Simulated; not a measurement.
# BaAlSiH: energy landscapes

This session takes BaAlSiH and sets out to break the symmetry and see whether a relaxation comes back and disturb the structure and relax it again.

Computed with an electronic-structure code (DFT LDA, scalar-relativistic, plane waves, PAW, unless a step's input says otherwise).

## Step 1: The structure to begin with

It takes space group P3m1 (No. 156, trigonal). Conventional cell: a = 4.268 Å, b = 4.268 Å, c = 5.017 Å, α = 90.00°, β = 90.00°, γ = 120.00°. Ba (site symmetry 3m) is surrounded by 3 H at 2.53 Å. Al (site symmetry 3m) has 1 H at 1.74 Å and 3 Si at 2.49 Å as nearest neighbours. Around Si (site symmetry 3m) lie 3 Al at 2.49 Å. Around H (site symmetry 3m) lie 1 Al at 1.74 Å.

As a file:

```xyz
4
Lattice="4.2676 0.0000 0.0000 -2.1338 3.6958 0.0000 0.0000 0.0000 5.0171" Properties=species:S:1:pos:R:3 pbc="T T T"
Ba    0.0000    0.0000    0.0258
Al    2.1338    1.2319    2.3575
Si    0.0000    2.4639    2.7311
H     2.1338    1.2319    0.6197
```

It goes back to an entry of the Materials Project, which need not be the stable form.

It is the result of an earlier relaxation at this level (volume 19.78 Å³/atom; gap on the mesh: 0.63 eV).

## Step 2: Zero of energy

The reference gives a free energy of -6918.7702 eV, pressure -0.02 GPa, largest force 0.003 eV/Å and gap on the mesh 0.60 eV. It was computed beforehand with the settings of the runs below.

## Step 3: The disturbance

All atoms moved at random, sigma 0.4 Å a component, cell strained at random, sigma 0.1. Displacements in the unstrained cell, with the mean shift removed:

```
atom  ux (Å)  uy (Å)  uz (Å)
 Ba1  -0.290   0.069  -0.001
 Al2   0.328  -0.602   0.025
 Si3   0.051   0.026   0.441
  H4  -0.089   0.507  -0.466
```

Strain (xx, yy, zz, yz, xz, xy; engineering shear): (0.0173, -0.0849, 0.0879, -0.0172, 0.0693, -0.0416).

## Step 4: Single point of the disturbed structure

The input, input.yaml:

```yaml
crystal:
  lattice:
    - [4.3414756996, -0.0886685716, 0.1479068824]
    - [-2.2475270853, 3.4264354964, -0.1057480896]
    - [0.1738832465, -0.0431611247, 5.4579516119]
  atoms:
    - { symbol: Ba, position: [-0.0585285121, 0.018709234, 0.0050480853] }
    - { symbol: Al, position: [0.6620055357, 0.1704356768, 0.4749432367] }
    - { symbol: Si, position: [0.3487445457, 0.6736484378, 0.6322687561] }
    - { symbol: H, position: [0.7144450974, 0.4705399847, 0.0306409218] }
basis:
  ecutwfc: 420
kpoints:
  mp_grid: { grid: [9, 9, 6] }
hamiltonian:
  xc: lda
scf:
  occupations: { method: gaussian, width: 0.05 }
output:
  forces: true
  stress: true
  eigenvalues: true
```

Run with:

```console
> dft run input.yaml --threads 1 --pin off --max-ram 2560MiB --backend cpu --events-out ev --progress --plain --runs-dir out
```

What it wrote, shortened:

```text
Warning: RAYON_NUM_THREADS=1 ignored (pool sized by the plan → 1); use --threads N
[...]
Pseudopotentials: kind: paw
Pseudopotential: Ba, paw, valence charge 10, recommended cutoff 420 eV (normal), Ba.paw
Pseudopotential: Al, paw, valence charge 3, recommended cutoff 420 eV (normal), Al.paw
Pseudopotential: Si, paw, valence charge 4, recommended cutoff 420 eV (normal), Si.paw
Pseudopotential: H, paw, valence charge 1, recommended cutoff 420 eV (normal), H.paw
Functional definition: SPW92
[...]
Crystal: 4 atoms, lattice volume = 80.012 Å³
Basis set: ecut = 420 eV, 1559 PW (Γ)
Bands: 13, of which v1, the nominal top of the filled ones, is band 9 counted from 1 (8 counted from 0)
Symmetry: 1 space group operations
Space group: P1 (ITA 1), of the structure as read, at distance tolerance 4.3e-5 Å
k-points: 244 of 486 (time reversal used)
[...]
SCF iter   1: F=—  HF=-6913.986272 eV  |F-HF|=—  |Δ(HF+E_count)|=         —  Δρ=8.42e-3  dr2=9.25e-2  ethr=1.77e-3  ⟨swp⟩=8.0  Hψ=24772  notcnv=0
[...]
SCF iter   7: F=-6913.957884 eV  HF=-6913.957884 eV  |F-HF|=3.95e-9  |Δ(HF+E_count)|=   3.06e-8  Δρ=3.52e-6  dr2=1.58e-8  ethr=5.56e-10  ⟨swp⟩=5.7  Hψ=16876  notcnv=0
[...]
SCF converged after 7 iterations
Free energy (F): -6913.957884 eV
[...]
E sigma→0 (E₀):  -6913.957542 eV
Entropy (-TS):   -0.000684 eV (-0.171 meV/atom)
Fermi energy:    7.393338 eV
[...]
--- Forces (eV/Å), atoms counted from 1 ---
  atom   1  Ba     1.28344861     2.90166428     0.03552976
  atom   2  Al    -0.03417132     9.70360269    -2.60755538
  atom   3  Si    -1.45158148    -8.95919663     1.86795877
  atom   4  H      0.20232144    -3.64607757     0.70406536
[...]
--- Stress (GPa, compression-positive) ---
       -0.219990       1.898339      -3.891160
        1.898339      40.962547     -15.602708
       -3.891160     -15.602709       8.807270
  P = ⅓ Tr σ = 16.5166 GPa (165.166 kbar)
--- Band table (eV; the first three rows and the last of 244) ---
  k-point 0: bands = ["-19.8400", "-5.4475", "-4.9656", "-4.7324", "-1.7978", "3.7142", "5.3965", "6.8364", "7.3672", "8.7077", "9.2442", "9.6960", "11.0697"]
[...]
```

Wall time 33 s (1 thread of Arm Neoverse V1, shared host); peak memory 0.57 GiB.

## Step 5: Changing settings: ecutwfc 18.4 Ry

input.yaml, as its differences from that of step 4:

```diff
@@ -11,3 +11,3 @@
 basis:
-  ecutwfc: 420
+  ecutwfc: "18.4 Ry"
 kpoints:
@@ -20,3 +20,3 @@
   forces: true
+  eigenvalues: true
   stress: true
-  eigenvalues: true
```

Run with:

```console
> dft run input.yaml --threads 1 --pin off --max-ram 2560MiB --backend cpu --events-out ev --progress --plain --runs-dir out
```

What it wrote, shortened:

```text
Warning: basis.ecutwfc = 250.34475346308957 eV is below the records' recommended 420 eV, and the density's cutoff is lower with it unless basis.ecutrho_ratio is high enough to keep the records' density cutoff: compare with a run at a higher cutoff
Warning: RAYON_NUM_THREADS=1 ignored (pool sized by the plan → 1); use --threads N
[...]
[... 6 set-up lines as earlier in the session ...]
[...]
Crystal: 4 atoms, lattice volume = 80.012 Å³
Basis set: ecut = 250.34475346308957 eV, 721 PW (Γ)
Bands: 13, of which v1, the nominal top of the filled ones, is band 9 counted from 1 (8 counted from 0)
[... 1 set-up line as earlier in the session ...]
[...]
SCF iter   1: F=—  HF=-6913.607031 eV  |F-HF|=—  |Δ(HF+E_count)|=         —  Δρ=9.61e-3  dr2=9.53e-2  ethr=1.77e-3  ⟨swp⟩=7.7  Hψ=23590  notcnv=0
[...]
SCF iter   7: F=-6913.578988 eV  HF=-6913.578988 eV  |F-HF|=3.28e-9  |Δ(HF+E_count)|=   2.02e-8  Δρ=3.21e-6  dr2=1.39e-8  ethr=5.56e-10  ⟨swp⟩=5.0  Hψ=14363  notcnv=0
[...]
SCF converged after 7 iterations
Free energy (F): -6913.578988 eV
[...]
E sigma→0 (E₀):  -6913.578654 eV
Entropy (-TS):   -0.000668 eV (-0.167 meV/atom)
Fermi energy:    7.420546 eV
[...]
--- Forces (eV/Å), atoms counted from 1 ---
  atom   1  Ba     1.29811903     2.92956824     0.03495500
  atom   2  Al    -0.02784608     9.78582864    -2.66750315
  atom   3  Si    -1.46613523    -9.03782178     1.92189363
  atom   4  H      0.19582308    -3.67756622     0.71083889
[...]
--- Stress (GPa, compression-positive) ---
        0.009416       1.910442      -3.901583
        1.910442      41.623647     -15.768530
       -3.901583     -15.768530       9.103050
  P = ⅓ Tr σ = 16.9120 GPa (169.120 kbar)
--- Band table (eV; the first three rows and the last of 244) ---
  k-point 0: bands = ["-19.8373", "-5.4444", "-4.9630", "-4.7290", "-1.8059", "3.7380", "5.4206", "6.8879", "7.3906", "8.7425", "9.2802", "9.7460", "11.1029"]
[...]
```

It took 15 s on 1 thread of Arm Neoverse V1, shared host; peak memory 0.41 GiB.

```
    run     ending   energy change  pressure (GPa)  gap (eV)  force (eV/Å)  cycles  time
 step 4  converged               0            16.5      0.00         10.05       7  33 s
variant  converged  +94.7 meV/atom            16.9      0.00         10.14       7  15 s
```

Changing the cutoff moves the energy by +94.7 meV/atom, and the pressure goes from 16.5 to 16.9 GPa and the largest force goes from 10.05 to 10.14 eV/Å. The lower cutoff gives the higher energy: the smaller basis describes the state less well. The log warns that the cutoff is under what these potentials recommend, so the shift is basis error. Cost: 15 s against 33 s. The variant is not converged in its settings.

[end of part 1 of 2]
